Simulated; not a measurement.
**YCl: response to strain**

YCl is deformed so: equal xx and yy strain of -1 %. What stress and forces result, by LAPW, PAW and all-electron datasets made for the crystal?

Computed with an electronic-structure code (DFT PBEsol, scalar-relativistic, unless a step's input says otherwise).

## 1. The structure to begin with

It takes space group R-3m (No. 166, trigonal). Conventional cell: a = 3.752 Å, b = 3.752 Å, c = 27.525 Å, α = 90.00°, β = 90.00°, γ = 120.00°. Y (site symmetry 3m) is surrounded by 3 Cl at 2.75 Å. Cl (site symmetry 3m) is surrounded by 3 Y at 2.75 Å.

Structure file:

```cif
data_structure
_symmetry_space_group_name_H-M 'R-3m:H'
_symmetry_Int_Tables_number 166
_cell_length_a 3.7523
_cell_length_b 3.7523
_cell_length_c 27.5250
_cell_angle_alpha 90.000
_cell_angle_beta 90.000
_cell_angle_gamma 120.000
_cell_volume 335.62
loop_
_atom_site_label
_atom_site_type_symbol
_atom_site_symmetry_multiplicity
_atom_site_Wyckoff_symbol
_atom_site_fract_x
_atom_site_fract_y
_atom_site_fract_z
_atom_site_occupancy
Y1 Y 6 c 0.00000 0.00000 0.21683 1
Cl1 Cl 6 c 0.33333 0.66667 0.05497 1
```

The file gives the conventional cell by its symmetry; the runs use the cell typed in the input.

Atoms are numbered in the order of the input: Y1, Y2, Cl3, Cl4.

## 2. The deformed structure

Space group R-3m before, R-3m after.

## 3. Full-potential LAPW

input.yaml

```yaml
crystal:
  lattice:
    - [1.8573891168, 1.0723641065, 9.175]
    - [-1.8573891168, 1.0723641065, 9.175]
    - [0.0, -2.1447282131, 9.175]
  atoms:
    - { symbol: "Y", position: [0.21683, 0.21683, 0.21683] }
    - { symbol: "Y", position: [0.78317, 0.78317, 0.78317] }
    - { symbol: Cl, position: [0.3883, 0.3883, 0.3883] }
    - { symbol: Cl, position: [0.6117, 0.6117, 0.6117] }
kpoints:
  mp_grid: { grid: [8, 8, 8] }
  band_path:
    path:
      - [0.0, 0.0, 0.0]
      - [0.5, 0.5, 0.5]
      - [0.8242262118, 0.1757737882, 0.5]
      - [0.5, -0.1757737882, 0.1757737882]
      - [0.5, 0.0, 0.0]
      - [0.0, 0.0, 0.0]
      - [0.3378868941, -0.3378868941, 0.0]
      - [0.6621131059, 0.0, 0.3378868941]
      - [0.5, 0.0, 0.5]
    npoints: 5
scf:
  occupations: { method: fermi_dirac, width: 0.02 }
hamiltonian:
  xc: pbesol
  pseudopotentials: { kind: all_electron, lapw: { basis_error: 0.001 } }
output:
  forces: true
  stress: true
  eigenvalues: true
```

On the command line:

```bash
dft run input.yaml --threads 1 --pin off --max-ram 4096MiB --backend cpu --events-out ev --progress --plain --runs-dir out
```

Standard output:

```text
LAPW: plane waves up to 7.225 Å⁻¹, error target 1.0e-3 eV per atom; small_component_spin mean_spin; Cl in spheres of 1.287 Å, 15 of its electrons in bands, Dirac shells []; Y in spheres of 1.446 Å, 27 of its electrons in bands, Dirac shells []
Engine: dft
Pseudopotentials: kind: all_electron
Pseudopotential: Y, LAPW, valence charge 27, Koelling and Harmon's equation, gaussian nucleus
Pseudopotential: Cl, LAPW, valence charge 15, Koelling and Harmon's equation, gaussian nucleus
Functional definition: PBEsol
  exchange = pbesol_x
  correlation = pbesol_c
Crystal: 4 atoms, lattice volume = 109.648 Å³
Basis set: ecut = 198.85832627721427 eV, 723 PW (Γ), FFT grids on a1−a3, a2−a3, a3, exchange–correlation at level 2
Bands: 51, of which v1, the nominal top of the filled ones, is band 42 counted from 1 (41 counted from 0)
Symmetry: 12 space group operations
Space group: R-3m (ITA 166), of the structure as read, at distance tolerance 4.8e-5 Å
k-points: 65 of 512
Non-local potential: Y, projectors of the file, none
Non-local potential: Cl, projectors of the file, none
Initial density: superposition of atomic densities (chi_scale 0.1, normalization cell, long waves of neutral atoms (reshape's long-wave potential 4.11 eV rms, cloud 2.92 Å wide))
Initial wavefunctions: plane waves of lowest kinetic energy (no species holds an atomic orbital)
Functional: x = pbesol(κ = 0.804, μ = 0.12345679012345678), c = pbesol(β = 0.046)
iter 1 solved again at ethr=2.30e-3 eV; its pass at ethr=1.00e-1 eV (dr2=1.93e0 eV) is discarded
SCF iter   1: F=—  HF=-209216.562052 eV  |F-HF|=—  |Δ(HF+E_count)|=         —  Δρ=2.15e-2  dr2=1.94e0  ethr=2.30e-3  ⟨swp⟩=2.0  Hψ=20196  notcnv=0
preconditioner: auto → LDOS  [metal: Δε(μ)=0.002 eV  Ē_g=9.381 eV  σ=0.020 eV  W_gap=0.03  n_scr=36 (ndim 8)  ℏωp=15.9 eV  f_vac=0.112  D(μ)=18.53/eV (n_scr^D=328)  β→1.0]
SCF iter   2: F=—  HF=-209216.120340 eV  |F-HF|=—  |Δ(HF+E_count)|=   4.42e-1  Δρ=1.45e-2  dr2=2.58e-1  ethr=2.30e-3  ⟨swp⟩=3.0  Hψ=11354  notcnv=0
SCF iter   3: F=—  HF=-209216.092052 eV  |F-HF|=—  |Δ(HF+E_count)|=   2.83e-2  Δρ=7.02e-3  dr2=2.71e-1  ethr=3.07e-4  ⟨swp⟩=3.0  Hψ=11412  notcnv=0
SCF iter   4: F=—  HF=-209216.117333 eV  |F-HF|=—  |Δ(HF+E_count)|=   2.53e-2  Δρ=4.61e-3  dr2=1.49e-1  ethr=3.07e-4  ⟨swp⟩=2.0  Hψ=9668  notcnv=0
SCF iter   5: F=—  HF=-209216.100902 eV  |F-HF|=—  |Δ(HF+E_count)|=         —  Δρ=2.72e-3  dr2=3.01e-2  ethr=1.78e-4  ⟨swp⟩=3.0  Hψ=10182  notcnv=0
the basis was enlarged: its passes take 576.0 KiB over the memory plan, 1 of 1 planned eigensolver slots
iter 6 solved again at ethr=1.99e-6 eV; its pass at ethr=3.58e-5 eV (dr2=1.67e-3 eV) is discarded
SCF iter   6: F=—  HF=-209216.095535 eV  |F-HF|=—  |Δ(HF+E_count)|=   5.37e-3  Δρ=1.29e-3  dr2=1.66e-3  ethr=1.99e-6  ⟨swp⟩=2.0  Hψ=17385  notcnv=0
SCF iter   7: F=—  HF=-209216.095385 eV  |F-HF|=—  |Δ(HF+E_count)|=   1.49e-4  Δρ=7.47e-4  dr2=3.92e-4  ethr=1.98e-6  ⟨swp⟩=2.0  Hψ=10043  notcnv=0
SCF iter   8: F=—  HF=-209216.095290 eV  |F-HF|=—  |Δ(HF+E_count)|=   9.53e-5  Δρ=3.48e-4  dr2=7.20e-5  ethr=4.66e-7  ⟨swp⟩=3.0  Hψ=10138  notcnv=0
SCF iter   9: F=—  HF=-209216.095273 eV  |F-HF|=—  |Δ(HF+E_count)|=   1.66e-5  Δρ=1.31e-4  dr2=6.46e-6  ethr=8.57e-8  ⟨swp⟩=2.9  Hψ=10136  notcnv=0
SCF iter  10: F=—  HF=-209216.095272 eV  |F-HF|=—  |Δ(HF+E_count)|=   1.60e-6  Δρ=4.35e-5  dr2=7.07e-7  ethr=7.69e-9  ⟨swp⟩=2.0  Hψ=10041  notcnv=0
SCF iter  11: F=-209216.095271 eV  HF=-209216.095271 eV  |F-HF|=2.41e-8  |Δ(HF+E_count)|=   1.58e-7  Δρ=1.71e-5  dr2=9.82e-8  ethr=8.42e-10  ⟨swp⟩=2.0  Hψ=10041  notcnv=0
SCF 1 converged in 11 iterations: F = -209216.095271 eV  dr2 = 9.82e-8
NSCF: frozen V_eff on 41 k-points
SCF converged after 11 iterations
Free energy (F): -209216.095271 eV
Harris-Foulkes:  -209216.095271 eV  (|F-HF|=2.41e-8)
Internal energy: -209216.077985 eV  (E = F + TS)
E sigma→0 (E₀):  -209216.086628 eV
Entropy (-TS):   -0.017286 eV (-4.321 meV/atom)
Fermi energy:    8.752733 eV
--- Per-component energies (eV) ---
  E_band       = -9339.933012
  E_kinetic    = 215082.693541
  E_xc         = -7358.601143
  E_electrostatic = -416940.170384  (all electrons and nuclei)
  E_smearing   = -0.017286  (= −TS)
  E_closure    = 0.000000  (closes the sum)
  E_atoms      = -209196.326846  (free atoms, spherical and without spin; not in F)
  Σ components = -209216.095271   (vs F -209216.095271, Δ=0.00e0)
  Basis errors (estimates in eV, not in F): energy 3.8e-4 per atom: plane waves 3.4e-4 (1.9e-4 summed), levels above the bands 1.1e-94, relativity 4.2e-8, radial functions 3.7e-5, core shells 8.3e-7; eigenvalues (radial functions only) 2.5e-6; not estimated: angular momenta, meshes, grids; target (lapw.basis_error) 1.0e-3; muffin-tin radii Cl 1.287 Å, Y 1.446 Å
--- Forces (eV/Å), atoms counted from 1 ---
  atom   1  Y      0.00000000    -0.00000000     0.00798468
  atom   2  Y      0.00000000     0.00000000    -0.00798468
  atom   3  Cl     0.00000000     0.00000000    -0.12778703
  atom   4  Cl     0.00000000    -0.00000000     0.12778703
  max |Σ_I F_I| component: 0.00e0 eV/Å
--- Stress (GPa, compression-positive) ---
       -0.527453       0.000000      -0.000000
        0.000000      -0.527453      -0.000000
       -0.000000      -0.000000       1.720254
  P = ⅓ Tr σ = 0.2218 GPa (2.218 kbar)
--- Band table (eV; the first three rows and the last of 65) ---
  k-point 0: bands = ["-272.0732", "-272.0732", "-272.0732", "-272.0732", "-272.0463", "-272.0463", "-238.2438", "-238.2438", "-177.4529", "-177.4529", "-177.4529", "-177.4529", "-177.4496", "-177.4496", "-136.9487", "-136.9487", "-136.9487", "-136.9487", "-136.9313", "-136.9313", "-136.9313", "-136.9313", "-136.9213", "-136.9213", "-33.8863", "-33.8435", "-14.1385", "-13.8293", "-13.7784", "-13.7784", "-13.7230", "-13.7230", "-7.8366", "-7.6273", "2.7966", "3.8284", "4.5261", "4.5261", "4.6419", "4.6419", "6.7117", "8.8036", "10.5344", "10.5344", "10.7265", "11.0961", "11.0961", "11.7433", "11.7433", "12.1106", "12.6347"]
  k-point 1: bands = ["-272.0732", "-272.0732", "-272.0732", "-272.0732", "-272.0463", "-272.0463", "-238.2438", "-238.2438", "-177.4529", "-177.4529", "-177.4529", "-177.4529", "-177.4496", "-177.4496", "-136.9487", "-136.9487", "-136.9487", "-136.9487", "-136.9313", "-136.9313", "-136.9313", "-136.9313", "-136.9213", "-136.9213", "-33.8805", "-33.8406", "-14.1138", "-13.8938", "-13.7935", "-13.7877", "-13.7596", "-13.7317", "-7.7882", "-7.5996", "2.9418", "3.8933", "4.2375", "4.2863", "4.4732", "4.6077", "6.9763", "8.7337", "10.0558", "10.6287", "10.7862", "11.1625", "11.2949", "11.6062", "11.9399", "12.2841", "12.8859"]
  k-point 2: bands = ["-272.0732", "-272.0732", "-272.0732", "-272.0732", "-272.0463", "-272.0463", "-238.2438", "-238.2438", "-177.4529", "-177.4529", "-177.4529", "-177.4529", "-177.4496", "-177.4496", "-136.9487", "-136.9487", "-136.9487", "-136.9487", "-136.9313", "-136.9313", "-136.9313", "-136.9313", "-136.9213", "-136.9213", "-33.8659", "-33.8340", "-14.0632", "-14.0139", "-13.9190", "-13.8285", "-13.7578", "-13.7538", "-7.6734", "-7.5352", "3.2056", "3.5970", "3.7223", "4.0722", "4.3553", "4.5096", "7.3979", "8.6544", "9.3236", "10.4606", "10.9194", "11.5559", "11.8989", "11.9702", "12.4315", "12.6790", "13.4367"]
  k-point 64: bands = ["-272.0732", "-272.0732", "-272.0732", "-272.0732", "-272.0463", "-272.0463", "-238.2438", "-238.2438", "-177.4529", "-177.4529", "-177.4529", "-177.4529", "-177.4496", "-177.4496", "-136.9487", "-136.9487", "-136.9487", "-136.9487", "-136.9313", "-136.9313", "-136.9313", "-136.9313", "-136.9213", "-136.9213", "-33.8863", "-33.8435", "-14.1371", "-13.8310", "-13.7784", "-13.7784", "-13.7230", "-13.7230", "-7.8107", "-7.6539", "2.9774", "3.5318", "4.5546", "4.5546", "4.6123", "4.6123", "7.1048", "8.4849", "10.4968", "10.4968", "10.6340", "11.1524", "11.1524", "11.7163", "11.7163", "11.8581", "13.0645"]
```

Run time: 77 s. Hardware: 1 thread of Arm Neoverse V2, shared host; peak memory 0.6 GiB.

Result: pressure 0.22 GPa; no gap; largest force 0.128 eV/Å.

## 4. PAW on the default files

input.yaml

```yaml
crystal:
  lattice:
    - [1.8573891168, 1.0723641065, 9.175]
    - [-1.8573891168, 1.0723641065, 9.175]
    - [0.0, -2.1447282131, 9.175]
  atoms:
    - { symbol: "Y", position: [0.21683, 0.21683, 0.21683] }
    - { symbol: "Y", position: [0.78317, 0.78317, 0.78317] }
    - { symbol: Cl, position: [0.3883, 0.3883, 0.3883] }
    - { symbol: Cl, position: [0.6117, 0.6117, 0.6117] }
kpoints:
  mp_grid: { grid: [8, 8, 8] }
scf:
  occupations: { method: fermi_dirac, width: 0.02 }
hamiltonian:
  xc: pbesol
  pseudopotentials: { kind: paw }
output:
  forces: true
  stress: true
  eigenvalues: true
  efg: { contact_densities: true }
```

On the command line:

```bash
dft run input.yaml --threads 1 --pin off --max-ram 4096MiB --backend cpu --events-out ev --progress --plain --runs-dir out
```

Standard output:

```text
basis.fft_grid_basis auto: the FFT boxes are laid along the combinations [[1, 0, -1], [0, 1, -1], [0, 0, 1]] of the cell's own vectors, 3.715, 3.715 and 9.422 Å long. The dense box has 25×25×64 points. Along the cell's own vectors, as sized, it would have 64×64×64, 6.55 times as many. Of the 12 symmetry operations that the crystal satisfies within crystal.symmetry.tolerance (time reversal apart; of a slab, those that keep its plane) the dense box along the cell's own vectors carries 12, and the one as laid loses 8 of those. basis.fft_grid_basis: typed keeps the cell's own vectors: state it where this run's energies or levels are differenced outside the engine with another run's, or held beside a run that keeps those vectors.
Y: output.efg is read without spin–orbit coupling, which moves field gradients at and beside such atoms by some per cent and up to a factor of two; PAW files take it under magnetization.noncollinear and magnetization.spin_orbit
[... 1 set-up line as earlier in the session ...]
Pseudopotentials: kind: paw
Pseudopotential: Y, paw, valence charge 11, recommended cutoff 420 eV (normal)
Pseudopotential: Cl, paw, valence charge 7, recommended cutoff 420 eV (normal)
[... 3 set-up lines as earlier in the session ...]
Crystal: 4 atoms, lattice volume = 109.648 Å³
Basis set: ecut = 420 eV, 2161 PW (Γ), FFT grids on a1−a3, a2−a3, a3, exchange–correlation on 50×50×128 points (8 copies of the dense FFT grid, shifted against one another)
Bands: 22, of which v1, the nominal top of the filled ones, is band 18 counted from 1 (17 counted from 0)
[... 2 set-up lines as earlier in the session ...]
k-points: 65 of 512
Non-local potential: Y, projectors of the file, l = 0: 3, l = 1: 2, l = 2: 2, l = 3: 1
Non-local potential: Cl, projectors of the file, l = 0: 2, l = 1: 2, l = 2: 2
PAW form: soft (Blöchl's): semilocal exchange-correlation on the pseudo side does not see the compensation charge
PAW frozen core: Y, regenerated for the run's functional, and the local potential with it (the file was generated under x = pbe(κ = 0.804, μ = 0.2195149727645171), c = pbe(β = 0.06672455060314922))
PAW frozen core: Cl, regenerated for the run's functional, and the local potential with it (the file was generated under x = pbe(κ = 0.804, μ = 0.2195149727645171), c = pbe(β = 0.06672455060314922))
PAW one-centre angular grid: Y, 590 points (default); XC on 64 Gauss nodes
PAW one-centre angular grid: Cl, 110 points (default); XC on 64 Gauss nodes
Initial density: superposition of atomic densities (neutral atoms: chi_scale 0, normalization atom), corrected by the library's trained network
Initial wavefunctions: pseudopotential atomic-orbital guess
[... 1 set-up line as earlier in the session ...]
SCF iter   1: F=—  HF=-9717.672887 eV  |F-HF|=—  |Δ(HF+E_count)|=         —  Δρ=4.13e-3  dr2=2.31e-2  ethr=1.77e-3  ⟨swp⟩=6.4  Hψ=6489  notcnv=0
preconditioner: auto → LDOS  [metal: Δε(μ)=0.002 eV  Ē_g=5.668 eV  σ=0.020 eV  W_gap=0.03  n_scr=30 (ndim 8)  ℏωp=14.2 eV  f_vac=0.033  D(μ)=12.93/eV (n_scr^D=180)  β→1.0]
SCF iter   2: F=—  HF=-9717.669348 eV  |F-HF|=—  |Δ(HF+E_count)|=   3.54e-3  Δρ=1.60e-3  dr2=2.82e-3  ethr=6.42e-5  ⟨swp⟩=2.0  Hψ=2857  notcnv=0
SCF iter   3: F=—  HF=-9717.669201 eV  |F-HF|=—  |Δ(HF+E_count)|=   1.47e-4  Δρ=4.27e-4  dr2=4.22e-4  ethr=7.84e-6  ⟨swp⟩=2.0  Hψ=2323  notcnv=0
SCF iter   4: F=—  HF=-9717.669136 eV  |F-HF|=—  |Δ(HF+E_count)|=   6.52e-5  Δρ=1.56e-4  dr2=5.96e-5  ethr=1.17e-6  ⟨swp⟩=2.0  Hψ=2261  notcnv=0
SCF iter   5: F=—  HF=-9717.669139 eV  |F-HF|=—  |Δ(HF+E_count)|=   3.59e-6  Δρ=6.74e-5  dr2=3.00e-5  ethr=1.66e-7  ⟨swp⟩=2.8  Hψ=2645  notcnv=0
SCF iter   6: F=—  HF=-9717.669135 eV  |F-HF|=—  |Δ(HF+E_count)|=   4.31e-6  Δρ=3.57e-5  dr2=5.02e-6  ethr=8.34e-8  ⟨swp⟩=2.1  Hψ=1671  notcnv=0
SCF iter   7: F=—  HF=-9717.669134 eV  |F-HF|=—  |Δ(HF+E_count)|=   8.12e-7  Δρ=9.48e-6  dr2=1.68e-7  ethr=1.39e-8  ⟨swp⟩=2.0  Hψ=1846  notcnv=0
SCF iter   8: F=-9717.669134 eV  HF=-9717.669134 eV  |F-HF|=8.26e-10  |Δ(HF+E_count)|=  5.46e-10  Δρ=2.78e-6  dr2=5.71e-9  ethr=2.78e-10  ⟨swp⟩=5.2  Hψ=6094  notcnv=0
SCF 1 converged in 8 iterations: F = -9717.669134 eV  dr2 = 5.71e-9
SCF converged after 8 iterations
Free energy (F): -9717.669134 eV
Harris-Foulkes:  -9717.669134 eV  (|F-HF|=8.26e-10)
Internal energy: -9717.651815 eV  (E = F + TS)
E sigma→0 (E₀):  -9717.660475 eV
Entropy (-TS):   -0.017319 eV (-4.330 meV/atom)
Fermi energy:    7.617894 eV
--- Per-component energies (eV) ---
  E_band       = -294.898007
  E_kinetic    = 932.962639
  E_local      = -1914.858218  (includes V_loc(G=0)·N_el)
  E_nonlocal   = 160.614760
  E_hartree    = 634.936158
  E_xc         = -555.876422
  E_vxc        = -639.751202  (∫ρ·V_xc dr)
  E_paw        = -6830.421670  (= ΣΔE_a)
  E_vpaw       = -103.737288  (= ΣTr[D̂ρ^β])
  E_aug_tail   = 0.000192  (compensation charges beyond the density's cutoff)
  E_ewald      = -2145.463664
  E_core_change = 0.454410  (= ΣΔE_core)
  E_smearing   = -0.017319  (= −TS)
  E_closure    = -0.000000  (closes the sum)
  Σ components = -9717.669134   (vs F -9717.669134, Δ=0.00e0)
--- Forces (eV/Å), atoms counted from 1 ---
  atom   1  Y      0.00000000    -0.00000000     0.00934188
  atom   2  Y      0.00000000     0.00000000    -0.00934188
  atom   3  Cl     0.00000000     0.00000000    -0.12615427
  atom   4  Cl     0.00000000    -0.00000000     0.12615427
  max |Σ_I F_I| component: 0.00e0 eV/Å
--- Stress (GPa, compression-positive) ---
       -0.530804       0.000000      -0.000000
        0.000000      -0.530804      -0.000000
       -0.000000      -0.000000       1.711389
  P = ⅓ Tr σ = 0.2166 GPa (2.166 kbar)
--- PAW observables at the nuclei: V_zz in 10²¹ V/m², potentials from the cell's mean, atoms counted from 1 ---
  atom   1  Y  V_zz =    -3.772207   η = 0.0000   by run symmetry: allowed
            electrostatic potential = -5712.403451 V   contact ρ = 443154.566169 e/Å³
  atom   2  Y  V_zz =    -3.772207   η = 0.0000   by run symmetry: allowed
            electrostatic potential = -5712.403451 V   contact ρ = 443154.566169 e/Å³
  atom   3  Cl V_zz =    -0.644983   η = 0.0000   by run symmetry: allowed
            electrostatic potential = -1775.898550 V   contact ρ = 24017.759233 e/Å³
  atom   4  Cl V_zz =    -0.644983   η = 0.0000   by run symmetry: allowed
            electrostatic potential = -1775.898550 V   contact ρ = 24017.759233 e/Å³
--- Band table (eV; the first three rows and the last of 65) ---
  k-point 0: bands = ["-35.0204", "-34.9777", "-15.2735", "-14.9643", "-14.9138", "-14.9138", "-14.8584", "-14.8584", "-8.9726", "-8.7636", "1.6622", "2.6946", "3.3913", "3.3913", "3.5071", "3.5071", "5.5767", "7.6692", "9.3995", "9.3995", "9.5917", "9.9613"]
  k-point 1: bands = ["-35.0146", "-34.9747", "-15.2488", "-15.0290", "-14.9289", "-14.9231", "-14.8948", "-14.8671", "-8.9243", "-8.7358", "1.8074", "2.7595", "3.1027", "3.1515", "3.3384", "3.4729", "5.8415", "7.5992", "8.9209", "9.4937", "9.6513", "10.0277"]
  k-point 2: bands = ["-35.0000", "-34.9681", "-15.1982", "-15.1492", "-15.0544", "-14.9639", "-14.8929", "-14.8892", "-8.8095", "-8.6714", "2.0709", "2.4625", "2.5876", "2.9383", "3.2205", "3.3748", "6.2633", "7.5197", "8.1887", "9.3258", "9.7844", "10.4208"]
  k-point 64: bands = ["-35.0204", "-34.9777", "-15.2721", "-14.9660", "-14.9138", "-14.9138", "-14.8584", "-14.8584", "-8.9468", "-8.7901", "1.8429", "2.3982", "3.4198", "3.4198", "3.4775", "3.4775", "5.9700", "7.3499", "9.3619", "9.3619", "9.4995", "10.0176"]
```

Run time: 9.2 s. Hardware: 1 thread of Arm Neoverse V2, shared host; peak memory 0.46 GiB.

In short: pressure 0.22 GPa; no gap; largest force 0.126 eV/Å; Vzz Y1 -3.77 (η = 0.00), Cl3 -0.64 (η = 0.00) (10²¹ V/m²).

[end of part 1 of 2]
